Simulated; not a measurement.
# AlGaH (doublet): trial inputs and their diagnosis at scale of all distances = 1.000

4 inputs are run for AlGaH (doublet) as typed; the log has to tell whether the result can be used and what must change.

Computed with an electronic-structure code, Gaussian basis. Level: the settings change from run to run.

21 further runs of the same task are left out: 2 for a known fault of the program, 12 that didn't finish, 7 set aside as unsound or not needed.

## Step 1: What is computed

The geometry derives from a PBE0/def2-TZVP stationary point (not a proven minimum). All distances are scaled together. No spin-orbit coupling is included. 

3 atoms, charge 0, spin multiplicity 2.

Atoms are counted from 1 here; the program's logs count them from 0.

Bond lengths: Al1–Ga2 2.671 Å, Al1–H3 1.622 Å. Angles: Ga2–Al1–H3 180.0°.

As a file:

```
Al    0.0000    0.0000    0.3496
Ga    0.0000    0.0000   -2.3209
H     0.0000    0.0000    1.9714
```

## Step 2: Try 1

The input, in.yaml:

```yaml
crystal:
  periodic: [false, false, false]
  atoms:
    - {symbol: Al, position_ang: [0.000000, 0.000000, 0.349567]}
    - {symbol: Ga, position_ang: [0.000000, 0.000000, -2.320933]}
    - {symbol: H, position_ang: [0.000000, 0.000000, 1.971367]}
basis:
  gaussian: {orbitals: cc-pVDZ}
magnetization: {spin_polarized: false, initial_magnetization: 1}
correlation: {method: sc_nevpt2, electrons: outside_noble_gas, active_space: {window: {electrons: 3, orbitals: 2}}}
output: {forces: true}
```

Launch:

```console
$ dft run in.yaml --threads 1 --pin off --events-out ev --progress --plain --max-ram 2393MiB
```

The program printed:

```text
Functional definition: HF
  name "HF"
  cite "Fock, Z. Phys. 61, 126 (1930) doi:10.1007/BF01340294"
  parent pbe
  exchange = exact_x
  correlation = 0
548 factors; integrals over basis functions are off by at most 1.0e-3 eV
mean field evaluation 1: about -58930.0294 eV, gradient 7.3e0 eV
mean field evaluation 2: about -58930.0307 eV, gradient 7.3e0 eV
mean field evaluation 4: about -58930.5774 eV, gradient 1.0e0 eV
mean field evaluation 8: about -58930.5964 eV, gradient 9.7e-3 eV
mean field evaluation 16: about -58930.5958 eV, gradient 1.5e-1 eV
mean field -58930.59643807 eV, -2165.6594745061 hartree, gradient 2.2e-6 eV, S^2 0.750000; 4 other end points of the search recorded, 0 dependent functions left out
reference -58930.59643807 eV, -2165.6594745061 hartree; 23, 22 occupied and 27, 28 virtual orbitals, 548 factors
state -58930.59643807 eV, -2165.6594745061 hartree
state -58930.59643807 eV, -2165.6594745061 hartree; corrected -58933.09813611 eV, -2165.7514102132 hartree
WARN: 1 active orbitals are nearly empty or full. The corrections depend on them more than the energy does, and are more stable in an active space without them
the calculation of the forces begins
Error: an active orbital is full or empty, and SC-NEVPT2 has no forces then: leave it out of the active space
```

It took 3.1 s on 1 thread of Arm Neoverse V1, shared host.

Diagnosis: The run stopped with an error. It says: «an active orbital is full or empty, and SC-NEVPT2 has no forces then: leave it out of the active space». Cure: drop the forces, or choose an active space whose orbitals are all partly filled.

## Step 3: Try 2

The input, in.yaml:

```yaml
crystal:
  periodic: [false, false, false]
  atoms:
    - {symbol: Al, position_ang: [0.000000, 0.000000, 0.349567]}
    - {symbol: Ga, position_ang: [0.000000, 0.000000, -2.320933]}
    - {symbol: H, position_ang: [0.000000, 0.000000, 1.971367]}
basis:
  gaussian: {orbitals: 6-31G, point_charges: [{charge: 0.50, position_ang: [3.759, 0.764, -0.561]}]}
correlation: {method: fic_mrcisd_q, electrons: outside_noble_gas, active_space: {window: {electrons: 3, orbitals: 3}}}
magnetization: {spin_polarized: true, initial_magnetization: 1}
```

The command is unchanged.

The program printed:

```text
Error: invalid value for `correlation.active_space`: it starts from restricted Hartree–Fock orbitals; set hamiltonian.xc: hf without magnetization.spin_polarized
```

Run time: 0.03 s. Hardware: 1 thread of Arm Neoverse V1, shared host.

**Diagnosis.** The run was refused. An active space is asked on unrestricted orbitals. Cure: drop spin_polarized: true.

## Step 4: Try 3

The input, in.yaml:

```yaml
crystal:
  periodic: [false, false, false]
  atoms:
    - {symbol: Al, position_ang: [0.000000, 0.000000, 0.349567]}
    - {symbol: Ga, position_ang: [0.000000, 0.000000, -2.320933]}
    - {symbol: H, position_ang: [0.000000, 0.000000, 1.971367]}
basis:
  gaussian: {orbitals: 6-31G}
magnetization: {spin_polarized: true, initial_magnetization: 2}
hamiltonian: {xc: hf}
output: {forces: true, orbitals: {seedname: orbitals}}
```

Same command.

The program printed:

```text
Error: a molecule whose nuclei and cores have a total charge of 45 cannot have a net charge of 0 together with 2 unpaired electrons
```

Wall time 0.03 s (1 thread of Arm Neoverse V1, shared host).

What is wrong: The run was refused. The number of unpaired electrons doesn't fit the electron count. Fix: make charge and initial_magnetization agree.

## Step 5: Try 4

The input, in.yaml:

```yaml
crystal:
  periodic: [false, false, false]
  atoms:
    - {symbol: Al, position_ang: [0.000000, 0.000000, 0.349567]}
    - {symbol: Ga, position_ang: [0.000000, 0.000000, -2.320933]}
    - {symbol: H, position_ang: [0.000000, 0.000000, 1.971367]}
basis:
  gaussian: {orbitals: 6-31G, point_charges: [{charge: 1.00, position_ang: [3.715, -0.051, -0.232]}]}
magnetization: {spin_polarized: false, initial_magnetization: 1}
correlation: {method: fic_mrcisd_q, electrons: outside_noble_gas, active_space: {window: {electrons: 3, orbitals: 3}, states: [{multiplicity: 2, irrep: E1u, weights: [1]}]}}
scf: {lower_state_search: full}
```

Launched as before.

The program printed:

```text
Functional definition: HF
  name "HF"
  cite "Fock, Z. Phys. 61, 126 (1930) doi:10.1007/BF01340294"
  parent pbe
  exchange = exact_x
  correlation = 0
the irreps are read with x along [-0.000, -0.000, 1.000], y along [1.000, -0.014, 0.000] and z along [0.014, 1.000, 0.000] of the geometry given
720 factors; integrals over basis functions are off by at most 8.6e-8 eV
mean field evaluation 1: about -58921.7243 eV, gradient 7.2e0 eV
mean field evaluation 2: about -58921.7507 eV, gradient 7.2e0 eV
mean field evaluation 4: about -58922.2741 eV, gradient 1.5e0 eV
mean field evaluation 8: about -58922.3028 eV, gradient 1.1e-1 eV
mean field evaluation 16: about -58921.4050 eV, gradient 3.2e0 eV
mean field evaluation 32: about -58922.2619 eV, gradient 1.0e0 eV
mean field evaluation 64: about -58921.6122 eV, gradient 5.3e-1 eV
mean field evaluation 96: about -58922.0858 eV, gradient 3.4e0 eV
mean field evaluation 128: about -58921.9625 eV, gradient 5.0e0 eV
mean field evaluation 160: about -58921.4338 eV, gradient 9.4e0 eV
mean field -58922.30334683 eV, -2165.3547090245 hartree, gradient 2.9e-6 eV, S^2 0.750000; 14 other end points of the search recorded, 0 dependent functions left out
reference -58922.30334683 eV, -2165.3547090245 hartree; 23, 22 occupied and 21, 22 virtual orbitals, 720 factors
Error: the irrep E1u is not accepted for these orbitals, which take A', A'', or 1 to 2
```

Wall time 2.4 s (1 thread of Arm Neoverse V1, shared host).

**Diagnosis.** The run stopped with an error. The symmetry label isn't in the molecule's group. Fix: name an irrep that the log lists.

## Step 6: Summary

```csv
try,level,ended,cause,time
1,"NEVPT2(3,2)/cc-pVDZ",stopped by an error,"an active orbital is full or empty, and SC-NEVPT2 has no forces then: leave it out of the active space",3.1 s
2,"MRCISD+Q(3,3)/6-31G",refused,an active space is asked on unrestricted orbitals,0.03 s
3,HF/6-31G,refused,the number of unpaired electrons doesn't fit the electron count,0.03 s
4,"MRCISD+Q(3,3)/6-31G",stopped by an error,the symmetry label isn't in the molecule's group,2.4 s
```

2 stopped by an error, 2 refused.
